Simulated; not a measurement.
**CH6B2Si: single points with varied inputs**

Aim: run CH6B2Si under a spread of inputs, and see what each costs and gives.

Method: the settings change from run to run; program: unnamed code, Gaussian basis.

**1. The molecule**

The geometry comes from an earlier relaxation with PBE0-D4 in a triple-zeta def2 set; it is a stationary point, not always the lowest conformer.

10 atoms, charge 0, spin multiplicity 1.

Atoms are counted from 1 here; the program's logs count them from 0.

Bond lengths: B1–Si2 1.901 Å, B1–B3 1.693 Å, B1–H5 1.183 Å, B1–H6 1.323 Å, Si2–B3 2.101 Å, Si2–C4 1.869 Å, Si2–H7 1.492 Å, B3–C4 1.590 Å, B3–H6 1.370 Å, B3–H8 1.194 Å, C4–H9 1.086 Å, C4–H10 1.088 Å. Angles: Si2–B1–B3 71.3°, Si2–B1–H5 143.9°, Si2–B1–H6 103.2°, B3–B1–H5 140.2°, B3–B1–H6 52.3°, H5–B1–H6 111.2°, B1–Si2–B3 49.7°, B1–Si2–C4 92.5°, B1–Si2–H7 120.6°, B3–Si2–C4 46.8°, B3–Si2–H7 118.9°, C4–Si2–H7 117.6°, B1–B3–Si2 59.0°, B1–B3–C4 112.0°, B1–B3–H6 49.8°, B1–B3–H8 120.4°, Si2–B3–C4 58.9°, Si2–B3–H6 92.2° and more.

Coordinates:

```xyz
10
CH6B2Si
B    -1.1217    0.3953   -0.8308
Si    0.7685    0.5670   -0.9272
B    -0.4298   -0.5095    0.4218
C     0.9866    0.0654    0.8595
H    -2.1207    0.4572   -1.4623
H    -1.3678    0.4873    0.4657
H     1.5471   -0.1825   -1.9554
H    -0.9151   -1.5476    0.7561
H     0.9940    0.8919    1.5642
H     1.7419   -0.6756    1.1114
```

**2. PBE0/aug-cc-pVTZ**

Input file in.yaml:

```yaml
crystal:
  periodic: [false, false, false]
  atoms:
    - {symbol: B, position_ang: [-1.121721, 0.395297, -0.830770]}
    - {symbol: Si, position_ang: [0.768549, 0.566984, -0.927239]}
    - {symbol: B, position_ang: [-0.429771, -0.509527, 0.421755]}
    - {symbol: C, position_ang: [0.986601, 0.065374, 0.859457]}
    - {symbol: H, position_ang: [-2.120675, 0.457188, -1.462340]}
    - {symbol: H, position_ang: [-1.367802, 0.487335, 0.465715]}
    - {symbol: H, position_ang: [1.547130, -0.182463, -1.955423]}
    - {symbol: H, position_ang: [-0.915092, -1.547627, 0.756140]}
    - {symbol: H, position_ang: [0.993957, 0.891903, 1.564180]}
    - {symbol: H, position_ang: [1.741926, -0.675565, 1.111426]}
basis:
  gaussian: {orbitals: aug-cc-pVTZ}
hamiltonian: {xc: {name: PBE0}}
output: {forces: true}
```

Launch:

```
$ dft run in.yaml --threads 2 --pin off --events-out ev --progress --plain --max-ram 4352MiB
```

Standard output, shortened:

```text
Functional definition: PBE0
  name "PBE0"
  cite "Adamo & Barone, J. Chem. Phys. 110, 6158 (1999) doi:10.1063/1.478522"
  cite "Perdew, Burke & Ernzerhof, Phys. Rev. Lett. 77, 3865 (1996) doi:10.1103/PhysRevLett.77.3865"
  parent pbe
[...]
1405 factors; their error is unknown
[...]
mean field -10357.95577429 eV, -380.6478538304 hartree, gradient 1.5e-5 eV, S^2 0.000000; 0 other end points of the search recorded, 0 dependent functions left out
[...]
reference -10357.95582747 eV, -380.6478557849 hartree; 18, 18 occupied and 308, 308 virtual orbitals, 1405 factors
Total energy: -10357.95582747 eV, -380.6478557849 hartree
Atom 0 at    -1.121721     0.395297    -0.830770 Å, force    -0.092472     0.000479     0.016308 eV/Å
Atom 1 at     0.768549     0.566984    -0.927239 Å, force     0.049012     0.065386    -0.092080 eV/Å
Atom 2 at    -0.429771    -0.509527     0.421755 Å, force    -0.027788    -0.029438     0.034973 eV/Å
Atom 3 at     0.986601     0.065374     0.859457 Å, force     0.019205    -0.021512     0.117439 eV/Å
Atom 4 at    -2.120675     0.457188    -1.462340 Å, force     0.020777     0.000073     0.012226 eV/Å
Atom 5 at    -1.367802     0.487335     0.465715 Å, force     0.009916    -0.004593    -0.023302 eV/Å
Atom 6 at     1.547130    -0.182463    -1.955423 Å, force     0.028489    -0.020576    -0.033590 eV/Å
Atom 7 at    -0.915092    -1.547627     0.756140 Å, force     0.006213     0.012346    -0.007802 eV/Å
Atom 8 at     0.993957     0.891903     1.564180 Å, force     0.000792    -0.021473    -0.018883 eV/Å
Atom 9 at     1.741926    -0.675565     1.111426 Å, force    -0.014144     0.019309    -0.005290 eV/Å
Dipole moment:     0.183506     0.099912     0.059016 e Å
```

Wall time 11 s (2 threads of AMD EPYC 7B13, shared host); peak memory 1.1 GiB.

Largest force 0.123 eV/Å, dipole 1.04 D.

**3. r2SCAN0/ANO-RCC-VTZP**

Set apart from the defaults: atoms shaken by 0.15 Å, D3(BJ) dispersion.

Input file in.yaml:

```yaml
crystal:
  periodic: [false, false, false]
  atoms:
    - {symbol: B, position_ang: [-1.265708, 0.667227, -0.877374]}
    - {symbol: Si, position_ang: [0.683652, 0.672850, -1.037839]}
    - {symbol: B, position_ang: [-0.537543, -0.563930, 0.437833]}
    - {symbol: C, position_ang: [1.025380, 0.039632, 0.681576]}
    - {symbol: H, position_ang: [-2.076369, 0.604020, -1.133902]}
    - {symbol: H, position_ang: [-1.268868, 0.365953, 0.511435]}
    - {symbol: H, position_ang: [1.622902, -0.218344, -2.222645]}
    - {symbol: H, position_ang: [-0.657199, -1.737366, 0.856866]}
    - {symbol: H, position_ang: [1.215368, 0.990812, 1.479308]}
    - {symbol: H, position_ang: [1.471709, -0.613825, 1.207328]}
basis:
  gaussian: {orbitals: ANO-RCC-VTZP}
hamiltonian: {xc: {name: r2SCAN0}, dispersion: d3bj}
output: {forces: true}
```

Same command.

Standard output, shortened:

```text
Warning: the engine holds no damping parameters fitted to this dispersion correction and functional, so the run takes those fitted to r2scan0 beside the three-body term, which d3bj leaves out (hamiltonian.dispersion, under Limitations)
Functional definition: r2SCAN0
  name "r2SCAN0"
  cite "Bursch, Neugebauer, Ehlert & Grimme, J. Chem. Phys. 156, 134105 (2022) doi:10.1063/5.0086040"
  cite "Furness, Kaplan, Ning, Perdew & Sun, J. Phys. Chem. Lett. 11, 8208 (2020) doi:10.1021/acs.jpclett.0c02405"
  cite "Furness, Kaplan, Ning, Perdew & Sun, J. Phys. Chem. Lett. 11, 9248 (2020) doi:10.1021/acs.jpclett.0c03077"
  parent r2scan
[...]
1472 factors; their error is unknown
[...]
mean field -10374.08103220 eV, -381.2404461288 hartree, gradient 2.5e-5 eV, S^2 0.000000; 0 other end points of the search recorded, 0 dependent functions left out
[...]
reference -10374.08104975 eV, -381.2404467736 hartree; 18, 18 occupied and 190, 190 virtual orbitals, 1472 factors
Total energy: -10374.15041859 eV, -381.2429960314 hartree
Relativity: scalar
Atom 0 at    -1.265708     0.667227    -0.877374 Å, force    21.140198    -1.312069     7.680657 eV/Å
Atom 1 at     0.683652     0.672850    -1.037839 Å, force     0.655847    -2.741911    -0.725049 eV/Å
Atom 2 at    -0.537543    -0.563930     0.437833 Å, force     3.522707    -0.086398    -1.050850 eV/Å
Atom 3 at     1.025380     0.039632     0.681576 Å, force    -4.657330     7.291880    -0.187033 eV/Å
Atom 4 at    -2.076369     0.604020    -1.133902 Å, force   -19.540132    -0.602687    -6.554799 eV/Å
Atom 5 at    -1.268868     0.365953     0.511435 Å, force    -1.874807     1.836629     0.180075 eV/Å
Atom 6 at     1.622902    -0.218344    -2.222645 Å, force    -1.677475     1.618956     1.431176 eV/Å
Atom 7 at    -0.657199    -1.737366     0.856866 Å, force    -0.637945     1.386216    -0.750363 eV/Å
Atom 8 at     1.215368     0.990812     1.479308 Å, force    -1.153837    -2.168908    -2.309690 eV/Å
Atom 9 at     1.471709    -0.613825     1.207328 Å, force     4.222772    -5.221708     2.285875 eV/Å
Dipole moment:    -0.011012     0.169053     0.025511 e Å
```

Run time: 14 s. Hardware: 2 threads of AMD EPYC 7B13, shared host; peak memory 0.7 GiB.

Largest force 22.530 eV/Å, dipole 0.82 D.

**4. SVWN5/def2-TZVP**

This run has high accuracy.

Input file in.yaml:

```yaml
crystal:
  periodic: [false, false, false]
  atoms:
    - {symbol: B, position_ang: [-1.121721, 0.395297, -0.830770]}
    - {symbol: Si, position_ang: [0.768549, 0.566984, -0.927239]}
    - {symbol: B, position_ang: [-0.429771, -0.509527, 0.421755]}
    - {symbol: C, position_ang: [0.986601, 0.065374, 0.859457]}
    - {symbol: H, position_ang: [-2.120675, 0.457188, -1.462340]}
    - {symbol: H, position_ang: [-1.367802, 0.487335, 0.465715]}
    - {symbol: H, position_ang: [1.547130, -0.182463, -1.955423]}
    - {symbol: H, position_ang: [-0.915092, -1.547627, 0.756140]}
    - {symbol: H, position_ang: [0.993957, 0.891903, 1.564180]}
    - {symbol: H, position_ang: [1.741926, -0.675565, 1.111426]}
basis:
  gaussian: {orbitals: def2-TZVP}
hamiltonian: {xc: {name: SVWN5}}
accuracy: high
output: {forces: true}
```

Same command.

Standard output, shortened:

```text
Functional definition: SVWN5
  name "SVWN5"
  cite "Dirac, Proc. Camb. Phil. Soc. 26, 376 (1930) doi:10.1017/S0305004100016108"
  cite "Slater, Phys. Rev. 81, 385 (1951) doi:10.1103/PhysRev.81.385"
  cite "Vosko, Wilk & Nusair, Can. J. Phys. 58, 1200 (1980) doi:10.1139/p80-159"
[...]
3038 factors; integrals over basis functions are off by at most 4.0e-9 eV
[...]
mean field -10307.05785666 eV, -378.7773898574 hartree, gradient 3.5e-8 eV, S^2 0.000000; 0 other end points of the search recorded, 0 dependent functions left out
[...]
reference -10307.05786067 eV, -378.7773900050 hartree; 18, 18 occupied and 148, 148 virtual orbitals, 3038 factors
Total energy: -10307.05786067 eV, -378.7773900050 hartree
Atom 0 at    -1.121721     0.395297    -0.830770 Å, force     0.367610    -0.177335     0.251295 eV/Å
Atom 1 at     0.768549     0.566984    -0.927239 Å, force    -0.203472     0.101327     0.294388 eV/Å
Atom 2 at    -0.429771    -0.509527     0.421755 Å, force     0.256359     0.505291    -0.242519 eV/Å
Atom 3 at     0.986601     0.065374     0.859457 Å, force    -0.431462    -0.161303    -0.442393 eV/Å
Atom 4 at    -2.120675     0.457188    -1.462340 Å, force    -0.182726     0.022660    -0.106479 eV/Å
Atom 5 at    -1.367802     0.487335     0.465715 Å, force    -0.022944    -0.017786     0.019881 eV/Å
Atom 6 at     1.547130    -0.182463    -1.955423 Å, force     0.069705    -0.131891    -0.106560 eV/Å
Atom 7 at    -0.915092    -1.547627     0.756140 Å, force    -0.081475    -0.185480     0.056388 eV/Å
Atom 8 at     0.993957     0.891903     1.564180 Å, force    -0.001803     0.250475     0.190968 eV/Å
Atom 9 at     1.741926    -0.675565     1.111426 Å, force     0.230208    -0.205958     0.085033 eV/Å
Dipole moment:     0.183979     0.093489     0.076131 e Å
```

It took 10 s on 2 threads of AMD EPYC 7B13, shared host; peak memory 0.65 GiB.

Largest force 0.639 eV/Å, dipole 1.06 D.

**5. CAM-B3LYP/6-31++G****

Set apart from the defaults: a grid of angular degree 23.

in.yaml: that of step 4 with these lines changed.

```diff
@@ -14,5 +14,4 @@
 basis:
-  gaussian: {orbitals: def2-TZVP}
-hamiltonian: {xc: {name: SVWN5}}
-accuracy: high
+  gaussian: {orbitals: "6-31++G**", final_grid: {core_spheres: 8, valence_spheres: 7, degree: 23}}
+hamiltonian: {xc: {name: CAM-B3LYP}}
 output: {forces: true}
```

The command is unchanged.

Standard output, shortened:

```text
Functional definition: CAM-B3LYP
  name "CAM-B3LYP"
  cite "Yanai, Tew & Handy, Chem. Phys. Lett. 393, 51 (2004) doi:10.1016/j.cplett.2004.06.011"
  cite "Iikura, Tsuneda, Yanai & Hirao, J. Chem. Phys. 115, 3540 (2001) doi:10.1063/1.1383587"
  cite "Becke, Phys. Rev. A 38, 3098 (1988) doi:10.1103/PhysRevA.38.3098"
  cite "Lee, Yang & Parr, Phys. Rev. B 37, 785 (1988) doi:10.1103/PhysRevB.37.785"
  cite "Vosko, Wilk & Nusair, Can. J. Phys. 58, 1200 (1980) doi:10.1139/p80-159"
[...]
  # Exact exchange under (alpha + beta erf(omega r))/r, Becke's under what is left of 1/r.
[...]
1033 factors; integrals over basis functions are off by at most 1.6e-3 eV
382 factors; integrals over basis functions are off by at most 1.8e-5 eV
[...]
mean field -10361.34829566 eV, -380.7725266914 hartree, gradient 2.9e-5 eV, S^2 0.000000; 0 other end points of the search recorded, 0 dependent functions left out
[...]
Atom 0 at    -1.121721     0.395297    -0.830770 Å, force    -0.021688     0.044996     0.100017 eV/Å
Atom 1 at     0.768549     0.566984    -0.927239 Å, force     0.071799     0.067563    -0.293085 eV/Å
Atom 2 at    -0.429771    -0.509527     0.421755 Å, force    -0.187308    -0.137458     0.150636 eV/Å
Atom 3 at     0.986601     0.065374     0.859457 Å, force    -0.013203     0.004688     0.004781 eV/Å
Atom 4 at    -2.120675     0.457188    -1.462340 Å, force     0.065342    -0.026813     0.019364 eV/Å
Atom 5 at    -1.367802     0.487335     0.465715 Å, force     0.029666    -0.011831    -0.092417 eV/Å
Atom 6 at     1.547130    -0.182463    -1.955423 Å, force    -0.035393     0.028564     0.068504 eV/Å
Atom 7 at    -0.915092    -1.547627     0.756140 Å, force     0.047754     0.051400    -0.042017 eV/Å
Atom 8 at     0.993957     0.891903     1.564180 Å, force     0.007948     0.015516     0.057377 eV/Å
Atom 9 at     1.741926    -0.675565     1.111426 Å, force     0.035083    -0.036623     0.026842 eV/Å
Dipole moment:     0.187629     0.109347     0.038613 e Å
```

Wall time 2.5 s (2 threads of AMD EPYC 7B13, shared host).

Largest force 0.309 eV/Å, dipole 1.06 D.

**6. MP2/def2-mTZVP**

This run has multiplicity 3, high accuracy.

in.yaml: that of step 5 with these lines changed.

```diff
@@ -14,4 +14,7 @@
 basis:
-  gaussian: {orbitals: "6-31++G**", final_grid: {core_spheres: 8, valence_spheres: 7, degree: 23}}
-hamiltonian: {xc: {name: CAM-B3LYP}}
+  gaussian: {orbitals: def2-mTZVP}
+magnetization: {spin_polarized: true, initial_magnetization: 2}
+hamiltonian: {xc: {name: HF}}
+correlation: {method: mp2}
+accuracy: high
 output: {forces: true}
```

Launched as before.

Standard output, shortened:

```text
Functional definition: HF
  name "HF"
  cite "Fock, Z. Phys. 61, 126 (1930) doi:10.1007/BF01340294"
  parent pbe
[...]
2090 factors; integrals over basis functions are off by at most 3.9e-9 eV
[...]
mean field -10327.16055954 eV, -379.5161505621 hartree, gradient 1.7e-8 eV, S^2 2.015815; 1 other end points of the search recorded, 0 dependent functions left out
8 core orbitals not correlated: weight in the atoms' cores, before any rotation towards them, 1.000 or more for the frozen orbitals, at most 0.000 for the correlated occupied ones
reference -10327.16055954 eV, -379.5161505621 hartree; 11, 9 occupied and 78, 80 virtual orbitals, 2090 factors
second order -10.01426593 eV of doubles, -0.00000000 eV of singles
[...]
Total energy: -10337.17482547 eV, -379.8841680473 hartree
Atom 0 at    -1.121721     0.395297    -0.830770 Å, force    -2.819407    -0.431191     0.692054 eV/Å
Atom 1 at     0.768549     0.566984    -0.927239 Å, force     3.915071     1.553657    -1.223068 eV/Å
Atom 2 at    -0.429771    -0.509527     0.421755 Å, force    -0.509589    -0.071949     1.544743 eV/Å
Atom 3 at     0.986601     0.065374     0.859457 Å, force    -0.517474    -0.568434    -0.373976 eV/Å
Atom 4 at    -2.120675     0.457188    -1.462340 Å, force     0.208986    -0.141824     0.052004 eV/Å
Atom 5 at    -1.367802     0.487335     0.465715 Å, force     0.061210    -0.005527    -0.285112 eV/Å
Atom 6 at     1.547130    -0.182463    -1.955423 Å, force    -0.286933    -0.311555     0.145730 eV/Å
Atom 7 at    -0.915092    -1.547627     0.756140 Å, force     0.117461    -0.198767    -0.511536 eV/Å
Atom 8 at     0.993957     0.891903     1.564180 Å, force    -0.043968     0.119506    -0.085705 eV/Å
Atom 9 at     1.741926    -0.675565     1.111426 Å, force    -0.125356     0.056083     0.044866 eV/Å
Dipole moment:    -0.001947    -0.001881     0.155760 e Å
```

Run time: 9 s. Hardware: 2 threads of AMD EPYC 7B13, shared host; peak memory 0.73 GiB.

Largest force 4.386 eV/Å, dipole 0.75 D, ⟨S²⟩ 2.016.

[end of part 1 of 2]
